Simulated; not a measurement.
# Rb2Mg: one candidate structure, part 2 of 3

Aim: relax Rb2Mg from this start, structure listed in a database for this formula (C2/m, No. 12), and see where it ends.

DFT PBE, scalar-relativistic, plane waves, PAW. Earlier steps stand in the parts before.

**3. Full relaxation**

Edit input.yaml of step 2 so:

```diff
@@ -15,3 +15,3 @@
 kpoints:
-  mp_grid: { grid: [4, 4, 2] }
+  mp_grid: { grid: [8, 8, 4] }
 hamiltonian:
@@ -20,3 +20,2 @@
   occupations: { method: gaussian, width: 0.1 }
-  lower_state_search: "off"
 output:
@@ -25 +24,6 @@
   eigenvalues: true
+relax:
+  adjacent_minimum: "off"
+  f_tol: 0.01
+  max_steps: 80
+  cell: { stress_tol: 0.05 }
```

Command:

```bash
$ dft run input.yaml --threads 1 --pin off --max-ram 2560MiB --backend cpu --events-out ev --progress --plain --runs-dir out
```

Output:

```text
Warning: RAYON_NUM_THREADS=1 ignored (pool sized by the plan → 1); use --threads N
Engine: dft, aarch64-unknown-linux-gnu
Pseudopotentials: kind: paw
Pseudopotential: Rb, paw, valence charge 9, recommended cutoff 420 eV (normal), Rb.paw
Pseudopotential: Mg, paw, valence charge 10, recommended cutoff 420 eV (normal), Mg.paw
Functional definition: PBE
  parameter kappa = 0.804
  parameter beta = 0.06672455060314922
  exchange = pbe_x(kappa = kappa, mu = beta*pi^2/3)
  correlation = pbe_c(beta = beta)
Crystal: 6 atoms, lattice volume = 370.960 Å³
Basis set: ecut = 420 eV, 7259 PW (Γ), exchange–correlation on 108×108×150 points (8 copies of the dense FFT grid, shifted against one another)
Bands: 34, of which v1, the nominal top of the filled ones, is band 28 counted from 1 (27 counted from 0)
Symmetry: 4 space group operations
Space group: C2/m (ITA 12), of the structure as read, at distance tolerance 7.2e-5 Å
k-points: 78 of 256
Non-local potential: Rb, projectors of the file, l = 0: 3, l = 1: 2, l = 2: 2
Non-local potential: Mg, projectors of the file, l = 0: 3, l = 1: 2, l = 2: 1
PAW form: soft (Blöchl's): semilocal exchange-correlation on the pseudo side does not see the compensation charge
PAW one-centre angular grid: Rb, 110 points (default); XC on 64 Gauss nodes
PAW one-centre angular grid: Mg, 110 points (default); XC on 64 Gauss nodes
Initial density: superposition of atomic densities (neutral atoms: chi_scale 0, normalization atom), corrected by the library's trained network
Initial wavefunctions: pseudopotential atomic-orbital guess
Functional: x = pbe(κ = 0.804, μ = 0.2195149727645171), c = pbe(β = 0.06672455060314922)
SCF iter   1: F=—  HF=-16916.049360 eV  |F-HF|=—  |Δ(HF+E_count)|=         —  Δρ=8.49e-4  dr2=1.41e-2  ethr=1.77e-3  ⟨swp⟩=8.6  Hψ=12352  notcnv=0
preconditioner: auto → Kerker (q_TF=auto, 1.991 Å⁻¹)  [metal: Δε(μ)=0.009 eV  Ē_g=2.548 eV  σ=0.100 eV  W_gap=0.05  n_scr=56 (ndim 8)  ℏωp=5.5 eV  f_vac=0.000  D(μ)=5.11/eV (n_scr^D=20)]
SCF iter   2: F=—  HF=-16916.048471 eV  |F-HF|=—  |Δ(HF+E_count)|=   8.89e-4  Δρ=5.87e-4  dr2=6.47e-3  ethr=2.53e-5  ⟨swp⟩=2.1  Hψ=4664  notcnv=0
SCF iter   3: F=—  HF=-16916.047787 eV  |F-HF|=—  |Δ(HF+E_count)|=   6.84e-4  Δρ=2.70e-4  dr2=1.67e-3  ethr=1.15e-5  ⟨swp⟩=2.0  Hψ=2892  notcnv=0
SCF iter   4: F=—  HF=-16916.047532 eV  |F-HF|=—  |Δ(HF+E_count)|=   2.56e-4  Δρ=1.62e-4  dr2=4.65e-4  ethr=2.99e-6  ⟨swp⟩=2.0  Hψ=2950  notcnv=0
SCF iter   5: F=—  HF=-16916.047488 eV  |F-HF|=—  |Δ(HF+E_count)|=   4.40e-5  Δρ=8.02e-5  dr2=7.85e-5  ethr=8.31e-7  ⟨swp⟩=1.7  Hψ=2680  notcnv=0
SCF iter   6: F=—  HF=-16916.047567 eV  |F-HF|=—  |Δ(HF+E_count)|=   7.88e-5  Δρ=1.82e-5  dr2=3.69e-6  ethr=1.40e-7  ⟨swp⟩=2.8  Hψ=4652  notcnv=0
SCF iter   7: F=—  HF=-16916.047566 eV  |F-HF|=—  |Δ(HF+E_count)|=   5.84e-7  Δρ=9.75e-6  dr2=1.39e-6  ethr=6.60e-9  ⟨swp⟩=2.6  Hψ=4528  notcnv=0
SCF iter   8: F=—  HF=-16916.047566 eV  |F-HF|=—  |Δ(HF+E_count)|=   5.53e-8  Δρ=3.56e-6  dr2=2.39e-7  ethr=2.48e-9  ⟨swp⟩=1.9  Hψ=2790  notcnv=0
SCF iter   9: F=-16916.047566 eV  HF=-16916.047566 eV  |F-HF|=6.29e-9  |Δ(HF+E_count)|=   1.89e-8  Δρ=7.03e-7  dr2=1.22e-8  ethr=1.79e-10  ⟨swp⟩=10.3  Hψ=12645  notcnv=0
SCF 1 converged in 9 iterations: F = -16916.047566 eV  dr2 = 1.22e-8
relax step   1: F+E_penalty+E_count = -16916.04756589 eV  Δ(F+E_penalty+E_count) = +0.000e0 eV  max|allowed force component| = 3.734e-2 eV/Å  Δτ_max = 0.0000 Å  P = +0.023 GPa  Ω = 370.960 Å³  (9 SCF iters, dr2 threshold 1.00e-7 eV, accepted)
Crystal: 6 atoms, lattice volume = 371.489 Å³
Basis set: ecut = 420 eV, 7275 PW (Γ), exchange–correlation on 108×108×150 points (8 copies of the dense FFT grid, shifted against one another)
Initial density: handed on by an earlier stage of this run
Initial wavefunctions: those handed on with the density
iter 1 solved again at ethr=7.97e-7 eV; its pass at ethr=3.10e-3 eV (dr2=4.46e-4 eV) is discarded
SCF iter   1: F=—  HF=-16916.049186 eV  |F-HF|=—  |Δ(HF+E_count)|=         —  Δρ=1.02e-4  dr2=3.61e-4  ethr=7.97e-7  ⟨swp⟩=3.1  Hψ=14262  notcnv=0
preconditioner: auto → Kerker (q_TF=auto, 1.990 Å⁻¹)  [metal: Δε(μ)=0.012 eV  Ē_g=2.542 eV  σ=0.100 eV  W_gap=0.07  n_scr=56 (ndim 8)  ℏωp=5.4 eV  f_vac=0.000  D(μ)=5.10/eV (n_scr^D=20)]
SCF iter   2: F=—  HF=-16916.049161 eV  |F-HF|=—  |Δ(HF+E_count)|=   2.49e-5  Δρ=5.75e-5  dr2=1.38e-4  ethr=6.44e-7  ⟨swp⟩=1.0  Hψ=2652  notcnv=0
SCF iter   3: F=—  HF=-16916.049146 eV  |F-HF|=—  |Δ(HF+E_count)|=   1.47e-5  Δρ=1.08e-5  dr2=4.52e-6  ethr=2.46e-7  ⟨swp⟩=1.9  Hψ=2800  notcnv=0
SCF iter   4: F=—  HF=-16916.049238 eV  |F-HF|=—  |Δ(HF+E_count)|=   9.23e-5  Δρ=5.31e-6  dr2=6.41e-7  ethr=8.08e-9  ⟨swp⟩=2.0  Hψ=4059  notcnv=0
SCF iter   5: F=-16916.049238 eV  HF=-16916.049238 eV  |F-HF|=4.26e-8  |Δ(HF+E_count)|=   1.28e-7  Δρ=2.32e-6  dr2=6.09e-8  ethr=1.56e-10  ⟨swp⟩=4.6  Hψ=13133  notcnv=0
SCF 2 converged in 5 iterations: F = -16916.049238 eV  dr2 = 6.09e-8
relax step   2: F+E_penalty+E_count = -16916.04923824 eV  Δ(F+E_penalty+E_count) = -1.672e-3 eV  max|allowed force component| = 2.395e-2 eV/Å  Δτ_max = 0.0092 Å  P = +0.016 GPa  Ω = 371.489 Å³  energy of the carried Pulay correction = -1.736e-6 eV  (5 SCF iters, dr2 threshold 8.72e-8 eV, accepted)
Crystal: 6 atoms, lattice volume = 373.891 Å³
Basis set: ecut = 420 eV, 7317 PW (Γ), exchange–correlation on 108×108×150 points (8 copies of the dense FFT grid, shifted against one another)
iter 1 solved again at ethr=2.03e-5 eV; its pass at ethr=3.10e-3 eV (dr2=1.14e-2 eV) is discarded
SCF iter   1: F=—  HF=-16916.055964 eV  |F-HF|=—  |Δ(HF+E_count)|=         —  Δρ=5.24e-4  dr2=1.14e-2  ethr=2.03e-5  ⟨swp⟩=1.9  Hψ=15387  notcnv=0
preconditioner: auto → Kerker (q_TF=auto, 1.988 Å⁻¹)  [metal: Δε(μ)=0.009 eV  Ē_g=2.549 eV  σ=0.100 eV  W_gap=0.05  n_scr=56 (ndim 8)  ℏωp=5.4 eV  f_vac=0.000  D(μ)=5.07/eV (n_scr^D=20)]
SCF iter   2: F=—  HF=-16916.055132 eV  |F-HF|=—  |Δ(HF+E_count)|=   8.32e-4  Δρ=3.01e-4  dr2=4.17e-3  ethr=2.03e-5  ⟨swp⟩=1.2  Hψ=2676  notcnv=0
SCF iter   3: F=—  HF=-16916.054619 eV  |F-HF|=—  |Δ(HF+E_count)|=   5.13e-4  Δρ=6.40e-5  dr2=1.20e-4  ethr=7.44e-6  ⟨swp⟩=1.9  Hψ=3417  notcnv=0
SCF iter   4: F=—  HF=-16916.054596 eV  |F-HF|=—  |Δ(HF+E_count)|=   2.24e-5  Δρ=3.09e-5  dr2=1.23e-5  ethr=2.15e-7  ⟨swp⟩=2.0  Hψ=3784  notcnv=0
SCF iter   5: F=—  HF=-16916.054680 eV  |F-HF|=—  |Δ(HF+E_count)|=   8.41e-5  Δρ=1.35e-5  dr2=3.35e-6  ethr=2.20e-8  ⟨swp⟩=2.2  Hψ=4725  notcnv=0
SCF iter   6: F=—  HF=-16916.054680 eV  |F-HF|=—  |Δ(HF+E_count)|=   5.69e-7  Δρ=5.09e-6  dr2=3.40e-7  ethr=5.99e-9  ⟨swp⟩=2.0  Hψ=2964  notcnv=0
SCF iter   7: F=—  HF=-16916.054680 eV  |F-HF|=—  |Δ(HF+E_count)|=   5.04e-8  Δρ=2.04e-6  dr2=7.03e-8  ethr=6.07e-10  ⟨swp⟩=2.5  Hψ=4138  notcnv=0
SCF iter   8: F=-16916.054680 eV  HF=-16916.054680 eV  |F-HF|=6.80e-10  |Δ(HF+E_count)|=   1.10e-8  Δρ=6.04e-7  dr2=2.95e-9  ethr=7.31e-11  ⟨swp⟩=6.9  Hψ=11338  notcnv=0
SCF 3 converged in 8 iterations: F = -16916.054680 eV  dr2 = 2.95e-9
relax step   3: F+E_penalty+E_count = -16916.05467983 eV  Δ(F+E_penalty+E_count) = -5.442e-3 eV  max|allowed force component| = 4.301e-2 eV/Å  Δτ_max = 0.0454 Å  P = -0.012 GPa  Ω = 373.891 Å³  energy of the carried Pulay correction = -9.582e-6 eV  (8 SCF iters, dr2 threshold 4.10e-8 eV, accepted)
Crystal: 6 atoms, lattice volume = 377.152 Å³
Basis set: ecut = 420 eV, 7373 PW (Γ), exchange–correlation on 108×108×150 points (8 copies of the dense FFT grid, shifted against one another)
iter 1 solved again at ethr=5.19e-5 eV; its pass at ethr=3.10e-3 eV (dr2=2.91e-2 eV) is discarded
SCF iter   1: F=—  HF=-16916.070465 eV  |F-HF|=—  |Δ(HF+E_count)|=         —  Δρ=1.25e-3  dr2=2.96e-2  ethr=5.19e-5  ⟨swp⟩=2.5  Hψ=15366  notcnv=0
preconditioner: auto → Kerker (q_TF=auto, 1.985 Å⁻¹)  [metal: Δε(μ)=0.003 eV  Ē_g=2.543 eV  σ=0.100 eV  W_gap=0.02  n_scr=56 (ndim 8)  ℏωp=5.4 eV  f_vac=0.000  D(μ)=4.47/eV (n_scr^D=20)]
SCF iter   2: F=—  HF=-16916.068351 eV  |F-HF|=—  |Δ(HF+E_count)|=   2.11e-3  Δρ=7.22e-4  dr2=1.20e-2  ethr=5.19e-5  ⟨swp⟩=1.0  Hψ=2655  notcnv=0
SCF iter   3: F=—  HF=-16916.066830 eV  |F-HF|=—  |Δ(HF+E_count)|=   1.52e-3  Δρ=1.86e-4  dr2=4.09e-4  ethr=2.14e-5  ⟨swp⟩=2.0  Hψ=2924  notcnv=0
SCF iter   4: F=—  HF=-16916.066676 eV  |F-HF|=—  |Δ(HF+E_count)|=   1.54e-4  Δρ=6.69e-5  dr2=6.73e-5  ethr=7.30e-7  ⟨swp⟩=2.0  Hψ=4586  notcnv=0
SCF iter   5: F=—  HF=-16916.066769 eV  |F-HF|=—  |Δ(HF+E_count)|=   9.29e-5  Δρ=2.96e-5  dr2=1.66e-5  ethr=1.20e-7  ⟨swp⟩=3.0  Hψ=4910  notcnv=0
SCF iter   6: F=—  HF=-16916.066767 eV  |F-HF|=—  |Δ(HF+E_count)|=   2.22e-6  Δρ=1.24e-5  dr2=3.24e-6  ethr=2.97e-8  ⟨swp⟩=1.3  Hψ=2697  notcnv=0
SCF iter   7: F=—  HF=-16916.066766 eV  |F-HF|=—  |Δ(HF+E_count)|=   3.70e-7  Δρ=4.57e-6  dr2=2.15e-7  ethr=5.79e-9  ⟨swp⟩=2.0  Hψ=2972  notcnv=0
SCF iter   8: F=-16916.066766 eV  HF=-16916.066766 eV  |F-HF|=2.01e-9  |Δ(HF+E_count)|=   3.07e-9  Δρ=1.42e-6  dr2=2.18e-8  ethr=2.06e-10  ⟨swp⟩=7.9  Hψ=12486  notcnv=0
SCF 4 converged in 8 iterations: F = -16916.066766 eV  dr2 = 2.18e-8
relax step   4: F+E_penalty+E_count = -16916.06676642 eV  Δ(F+E_penalty+E_count) = -1.209e-2 eV  max|allowed force component| = 5.188e-2 eV/Å  Δτ_max = 0.0615 Å  P = -0.017 GPa  Ω = 377.152 Å³  energy of the carried Pulay correction = -2.015e-5 eV  (8 SCF iters, dr2 threshold 1.16e-7 eV, accepted)
Crystal: 6 atoms, lattice volume = 380.363 Å³
Basis set: ecut = 420 eV, 7443 PW (Γ), exchange–correlation on 108×108×150 points (8 copies of the dense FFT grid, shifted against one another)
iter 1 solved again at ethr=7.70e-6 eV; its pass at ethr=3.10e-3 eV (dr2=4.31e-3 eV) is discarded
SCF iter   1: F=—  HF=-16916.070526 eV  |F-HF|=—  |Δ(HF+E_count)|=         —  Δρ=1.16e-3  dr2=4.57e-3  ethr=7.70e-6  ⟨swp⟩=2.5  Hψ=15791  notcnv=0
preconditioner: auto → Kerker (q_TF=auto, 1.983 Å⁻¹)  [metal: Δε(μ)=0.015 eV  Ē_g=2.528 eV  σ=0.100 eV  W_gap=0.08  n_scr=56 (ndim 8)  ℏωp=5.4 eV  f_vac=0.000  D(μ)=4.42/eV (n_scr^D=20)]
SCF iter   2: F=—  HF=-16916.069874 eV  |F-HF|=—  |Δ(HF+E_count)|=   6.52e-4  Δρ=6.21e-4  dr2=1.70e-3  ethr=7.70e-6  ⟨swp⟩=1.4  Hψ=3164  notcnv=0
SCF iter   3: F=—  HF=-16916.069584 eV  |F-HF|=—  |Δ(HF+E_count)|=   2.90e-4  Δρ=8.56e-5  dr2=9.59e-5  ethr=3.03e-6  ⟨swp⟩=2.0  Hψ=4657  notcnv=0
SCF iter   4: F=—  HF=-16916.069691 eV  |F-HF|=—  |Δ(HF+E_count)|=   1.07e-4  Δρ=2.85e-5  dr2=1.58e-5  ethr=1.71e-7  ⟨swp⟩=2.0  Hψ=2900  notcnv=0
SCF iter   5: F=—  HF=-16916.069689 eV  |F-HF|=—  |Δ(HF+E_count)|=   1.63e-6  Δρ=1.42e-5  dr2=3.45e-6  ethr=2.82e-8  ⟨swp⟩=2.3  Hψ=4564  notcnv=0
SCF iter   6: F=—  HF=-16916.069689 eV  |F-HF|=—  |Δ(HF+E_count)|=   6.29e-7  Δρ=5.69e-6  dr2=3.92e-7  ethr=6.16e-9  ⟨swp⟩=2.0  Hψ=4848  notcnv=0
SCF iter   7: F=-16916.069688 eV  HF=-16916.069688 eV  |F-HF|=1.05e-8  |Δ(HF+E_count)|=   8.94e-8  Δρ=1.68e-6  dr2=3.26e-8  ethr=3.00e-10  ⟨swp⟩=8.1  Hψ=12384  notcnv=0
SCF 5 converged in 7 iterations: F = -16916.069688 eV  dr2 = 3.26e-8
relax step   5: F+E_penalty+E_count = -16916.06968842 eV  Δ(F+E_penalty+E_count) = -2.922e-3 eV  max|allowed force component| = 1.801e-2 eV/Å  Δτ_max = 0.0652 Å  P = -0.018 GPa  Ω = 380.363 Å³  energy of the carried Pulay correction = -3.048e-5 eV  (7 SCF iters, dr2 threshold 1.68e-7 eV, accepted)
Crystal: 6 atoms, lattice volume = 378.552 Å³
Basis set: ecut = 420 eV, 7421 PW (Γ), exchange–correlation on 108×108×150 points (8 copies of the dense FFT grid, shifted against one another)
iter 1 solved again at ethr=2.63e-6 eV; its pass at ethr=3.10e-3 eV (dr2=1.47e-3 eV) is discarded
SCF iter   1: F=—  HF=-16916.070475 eV  |F-HF|=—  |Δ(HF+E_count)|=         —  Δρ=3.82e-4  dr2=9.21e-4  ethr=2.63e-6  ⟨swp⟩=3.6  Hψ=14968  notcnv=0
preconditioner: auto → Kerker (q_TF=auto, 1.984 Å⁻¹)  [metal: Δε(μ)=0.014 eV  Ē_g=2.530 eV  σ=0.100 eV  W_gap=0.08  n_scr=56 (ndim 8)  ℏωp=5.4 eV  f_vac=0.000  D(μ)=4.45/eV (n_scr^D=20)]
SCF iter   2: F=—  HF=-16916.070367 eV  |F-HF|=—  |Δ(HF+E_count)|=   1.08e-4  Δρ=2.07e-4  dr2=3.58e-4  ethr=1.64e-6  ⟨swp⟩=1.0  Hψ=2652  notcnv=0
SCF iter   3: F=—  HF=-16916.070312 eV  |F-HF|=—  |Δ(HF+E_count)|=   5.56e-5  Δρ=2.95e-5  dr2=1.30e-5  ethr=6.40e-7  ⟨swp⟩=2.0  Hψ=4512  notcnv=0
SCF iter   4: F=—  HF=-16916.070417 eV  |F-HF|=—  |Δ(HF+E_count)|=   1.05e-4  Δρ=1.18e-5  dr2=9.97e-7  ethr=2.31e-8  ⟨swp⟩=2.0  Hψ=2895  notcnv=0
SCF iter   5: F=—  HF=-16916.070417 eV  |F-HF|=—  |Δ(HF+E_count)|=   4.99e-8  Δρ=4.11e-6  dr2=3.00e-7  ethr=1.78e-9  ⟨swp⟩=2.0  Hψ=4093  notcnv=0
SCF iter   6: F=—  HF=-16916.070417 eV  |F-HF|=—  |Δ(HF+E_count)|=   1.21e-8  Δρ=1.87e-6  dr2=3.98e-8  ethr=5.36e-10  ⟨swp⟩=2.9  Hψ=4603  notcnv=0
SCF iter   7: F=-16916.070417 eV  HF=-16916.070417 eV  |F-HF|=5.09e-10  |Δ(HF+E_count)|=   1.18e-9  Δρ=4.63e-7  dr2=2.54e-9  ethr=3.62e-11  ⟨swp⟩=6.6  Hψ=10963  notcnv=0
SCF 6 converged in 7 iterations: F = -16916.070417 eV  dr2 = 2.54e-9
relax step   6: F+E_penalty+E_count = -16916.07041695 eV  Δ(F+E_penalty+E_count) = -7.285e-4 eV  max|allowed force component| = 5.411e-3 eV/Å  Δτ_max = 0.0201 Å  P = -0.006 GPa  Ω = 378.552 Å³  energy of the carried Pulay correction = -2.467e-5 eV  (7 SCF iters, dr2 threshold 2.03e-8 eV, accepted)
Initial wavefunctions: pseudopotential atomic-orbital guess (no wavefunctions were taken with the density)
iter 1 solved again at ethr=2.45e-6 eV; its pass at ethr=3.10e-3 eV (dr2=1.37e-3 eV) is discarded
SCF iter   1: F=—  HF=-16916.070252 eV  |F-HF|=—  |Δ(HF+E_count)|=         —  Δρ=2.27e-5  dr2=7.50e-8  ethr=2.45e-6  ⟨swp⟩=3.7  Hψ=19911  notcnv=0
eigensolver tolerance schedule: the retry pair's looser diagonalisation over-reported the residual by 18311.07 of it (diagonalisation noise at an unbounded share of the residual, at the tolerance the schedule requests for it); recorded, not acted on — ethr = c·dr2/N_el stays at c = 1.0e-1
preconditioner: auto → Kerker (q_TF=auto, 1.984 Å⁻¹)  [metal: Δε(μ)=0.002 eV  Ē_g=2.531 eV  σ=0.100 eV  W_gap=0.01  n_scr=56 (ndim 8)  ℏωp=5.4 eV  f_vac=0.000  D(μ)=4.45/eV (n_scr^D=20)]
SCF iter   2: F=—  HF=-16916.070474 eV  |F-HF|=—  |Δ(HF+E_count)|=   2.23e-4  Δρ=1.15e-5  dr2=1.87e-8  ethr=1.34e-10  ⟨swp⟩=4.1  Hψ=7926  notcnv=0
SCF iter   3: F=—  HF=-16916.070483 eV  |F-HF|=—  |Δ(HF+E_count)|=   8.36e-6  Δρ=2.40e-6  dr2=2.31e-9  ethr=3.35e-11  ⟨swp⟩=2.0  Hψ=4850  notcnv=0
SCF iter   4: F=—  HF=-16916.070483 eV  |F-HF|=—  |Δ(HF+E_count)|=   3.61e-7  Δρ=3.03e-7  dr2=6.09e-10  ethr=4.12e-12  ⟨swp⟩=2.0  Hψ=4409  notcnv=0
SCF iter   5: F=—  HF=-16916.070483 eV  |F-HF|=—  |Δ(HF+E_count)|=   1.35e-9  Δρ=1.20e-7  dr2=1.27e-10  ethr=1.09e-12  ⟨swp⟩=2.0  Hψ=2965  notcnv=0
SCF iter   6: F=-16916.070483 eV  HF=-16916.070483 eV  |F-HF|=7.28e-12  |Δ(HF+E_count)|=  1.75e-10  Δρ=5.07e-8  dr2=1.97e-11  ethr=1.00e-12  ⟨swp⟩=7.6  Hψ=11408  notcnv=0
SCF 7 converged in 6 iterations: F = -16916.070483 eV  dr2 = 1.97e-11
relax step   7: F+E_penalty+E_count = -16916.07048317 eV  Δ(F+E_penalty+E_count) = -6.622e-5 eV  max|allowed force component| = 5.407e-3 eV/Å  Δτ_max = 0.0000 Å  P = -0.006 GPa  Ω = 378.552 Å³  stress off target by 1.51e-2 GPa  SCF on the basis re-selected at this cell (its energy is not comparable with the rows above)  (6 SCF iters)
basis re-selected at this cell: Δ(F+E_penalty+E_count) = -6.622e-5 eV, ΔP = +0.000 GPa vs the last step (what re-selecting the basis moved, of the pressure what is left beyond the Pulay correction that the steps carried, after the strain that the cell walked since its last selection, with what the two solves' SCF thresholds leave and, on support functions, any second-order correction that the steps lacked; it is no measure of the basis error at this ecutwfc). This SCF's stress stands 1.51e-2 GPa from its target on what of the cell is left free (relax.cell.stress_tol is 5.00e-2 GPa) and its largest allowed force component is 5.41e-3 eV/Å (relax.f_tol is 1.00e-2 eV/Å): within both
SCF converged after 6 iterations
Free energy (F): -16916.070483 eV
Harris-Foulkes:  -16916.070483 eV  (|F-HF|=7.28e-12)
Internal energy: -16916.048220 eV  (E = F + TS)
E sigma→0 (E₀):  -16916.059351 eV
Entropy (-TS):   -0.022264 eV (-3.711 meV/atom)
Fermi energy:    2.601524 eV
--- Per-component energies (eV) ---
  E_band       = -1225.436155
  E_kinetic    = 911.636117
  E_local      = -7014.912532  (includes V_loc(G=0)·N_el)
  E_nonlocal   = 886.970012
  E_hartree    = 2405.160783
  E_xc         = -572.663980
  E_vxc        = -612.390547  (∫ρ·V_xc dr)
  E_paw        = -11058.358637  (= ΣΔE_a)
  E_vpaw       = -207.060610  (= ΣTr[D̂ρ^β])
  E_aug_tail   = -0.000010  (compensation charges beyond the density's cutoff)
  E_ewald      = -2473.879972
  E_smearing   = -0.022264  (= −TS)
  E_closure    = 0.000000  (closes the sum)
  Σ components = -16916.070483   (vs F -16916.070483, Δ=0.00e0)
--- Forces (eV/Å), atoms counted from 1 ---
  atom   1  Rb     0.00173976     0.00000000     0.00023451
  atom   2  Rb    -0.00173976    -0.00000000    -0.00023451
  atom   3  Rb     0.00345312     0.00000000    -0.00540734
  atom   4  Rb    -0.00345312    -0.00000000     0.00540734
  atom   5  Mg    -0.00091489    -0.00000000     0.00131175
  atom   6  Mg     0.00091489     0.00000000    -0.00131175
  max |Σ_I F_I| component: 4.34e-19 eV/Å
--- Stress (GPa, compression-positive) ---
       -0.004791       0.000000       0.005198
        0.000000       0.000656      -0.000000
        0.005198      -0.000000      -0.012503
  P = ⅓ Tr σ = -0.0055 GPa (-0.055 kbar)
--- Band table (eV; the first three rows and the last of 78) ---
  k-point 0: bands = ["-73.8220", "-73.8205", "-40.5925", "-40.5904", "-40.5813", "-40.5759", "-40.5744", "-40.5618", "-26.0747", "-26.0724", "-26.0505", "-26.0399", "-10.2872", "-10.2466", "-10.2417", "-10.1543", "-10.1427", "-10.1394", "-10.1379", "-10.1092", "-10.0926", "-10.0918", "-10.0800", "-10.0775", "-1.2218", "1.3504", "1.4020", "2.0070", "2.7850", "3.3491", "3.7350", "4.1121", "4.4998", "4.6573"]
  k-point 1: bands = ["-73.8220", "-73.8205", "-40.5925", "-40.5904", "-40.5813", "-40.5759", "-40.5744", "-40.5618", "-26.0746", "-26.0725", "-26.0506", "-26.0398", "-10.2839", "-10.2585", "-10.2327", "-10.1549", "-10.1396", "-10.1387", "-10.1371", "-10.1107", "-10.0988", "-10.0909", "-10.0800", "-10.0754", "-1.2022", "0.9454", "1.7776", "2.1377", "2.7302", "3.6251", "3.7390", "4.0682", "4.1085", "4.4447"]
  k-point 2: bands = ["-73.8220", "-73.8205", "-40.5925", "-40.5904", "-40.5813", "-40.5759", "-40.5744", "-40.5618", "-26.0744", "-26.0727", "-26.0507", "-26.0397", "-10.2775", "-10.2687", "-10.2282", "-10.1550", "-10.1397", "-10.1363", "-10.1346", "-10.1121", "-10.1043", "-10.0901", "-10.0815", "-10.0731", "-1.1816", "0.7746", "1.8523", "2.2808", "2.9419", "3.3993", "3.9537", "3.9723", "4.1048", "4.2920"]
  k-point 77: bands = ["-73.8220", "-73.8205", "-40.5925", "-40.5904", "-40.5813", "-40.5759", "-40.5744", "-40.5618", "-26.0729", "-26.0726", "-26.0516", "-26.0404", "-10.2889", "-10.2342", "-10.2013", "-10.1745", "-10.1627", "-10.1485", "-10.1404", "-10.1042", "-10.0960", "-10.0893", "-10.0850", "-10.0786", "-1.0229", "0.7279", "1.6749", "2.0255", "2.7986", "2.9034", "4.1590", "4.3439", "4.5399", "4.6649"]
--- Relaxed structure (6 steps of the walk, 6 accepted, 1 SCFs on fresh bases) ---
  F+E_penalty+E_count = -16916.07048317 eV   max|allowed force component| = 5.407e-3 eV/Å   (the final SCF, on the basis selected at the relaxed cell)
  cell:  # Å, volume = 378.5524 Å³
    - [7.504570058672105, -2.4776767450622526, -0.01434622713392574]
    - [7.504570058672105, 2.4776767450622526, -0.01434622713392574]
    - [-4.1068792528551725, 0.0, 10.187328783283101]
  atoms:
    - { symbol: Rb, position: [0.17535252754529573, 0.17535252754529573, 0.14210849731335143] }
    - { symbol: Rb, position: [0.824647472454704, 0.824647472454704, 0.8578915026866485] }
    - { symbol: Rb, position: [0.5117593006843121, 0.5117593006843121, 0.6899751788803196] }
    - { symbol: Rb, position: [0.4882406993156877, 0.4882406993156877, 0.3100248211196804] }
    - { symbol: Mg, position: [0.2060758750275066, 0.2060758750275066, 0.5404419700017175] }
    - { symbol: Mg, position: [0.7939241249724933, 0.7939241249724933, 0.45955802999828244] }
```

Wall time 5.7 min (1 thread of Arm Neoverse V2, shared host); peak memory 1 GiB.

The steps of the relaxation:

| step | energy from step 1 (eV/cell) | largest force component (eV/Å) | pressure (GPa) | volume (Å³) |
| --- | --- | --- | --- | --- |
| 1 | 0.0000 | 0.0373 | 0.02 | 370.96 |
| 2 | -0.0017 | 0.0240 | 0.02 | 371.49 |
| 3 | -0.0071 | 0.0430 | -0.01 | 373.89 |
| 4 | -0.0192 | 0.0519 | -0.02 | 377.15 |
| 5 | -0.0221 | 0.0180 | -0.02 | 380.36 |
| 6 | -0.0229 | 0.0054 | -0.01 | 378.55 |
| 7 | -0.0229 | 0.0054 | -0.01 | 378.55 |

Step 1 is the start. Step 7 repeats the geometry before it on a plane-wave basis chosen anew for that cell, so its energy need not be comparable with the rows above.

Lengths and angles in the start's conventional setting:

|  | before | after | change |
| --- | --- | --- | --- |
| a (Å) | 15.393 | 15.009 | -2.5 % |
| b (Å) | 4.647 | 4.955 | +6.6 % |
| c (Å) | 11.187 | 10.984 | -1.8 % |
| β (°) | 112.01 | 112.07 | +0.1 % |
| volume (Å³/atom) | 61.83 | 63.09 | +2.0 % |
| shortest distance (Å) | 3.097 | 3.090 | -0.2 % |
| space group (0.01 Å) | C2/m | C2/m | same |

Forces and stress were held to the start's 4 operations: a distortion of lower symmetry was not tested.

(Part 2 of 3 ends here.)
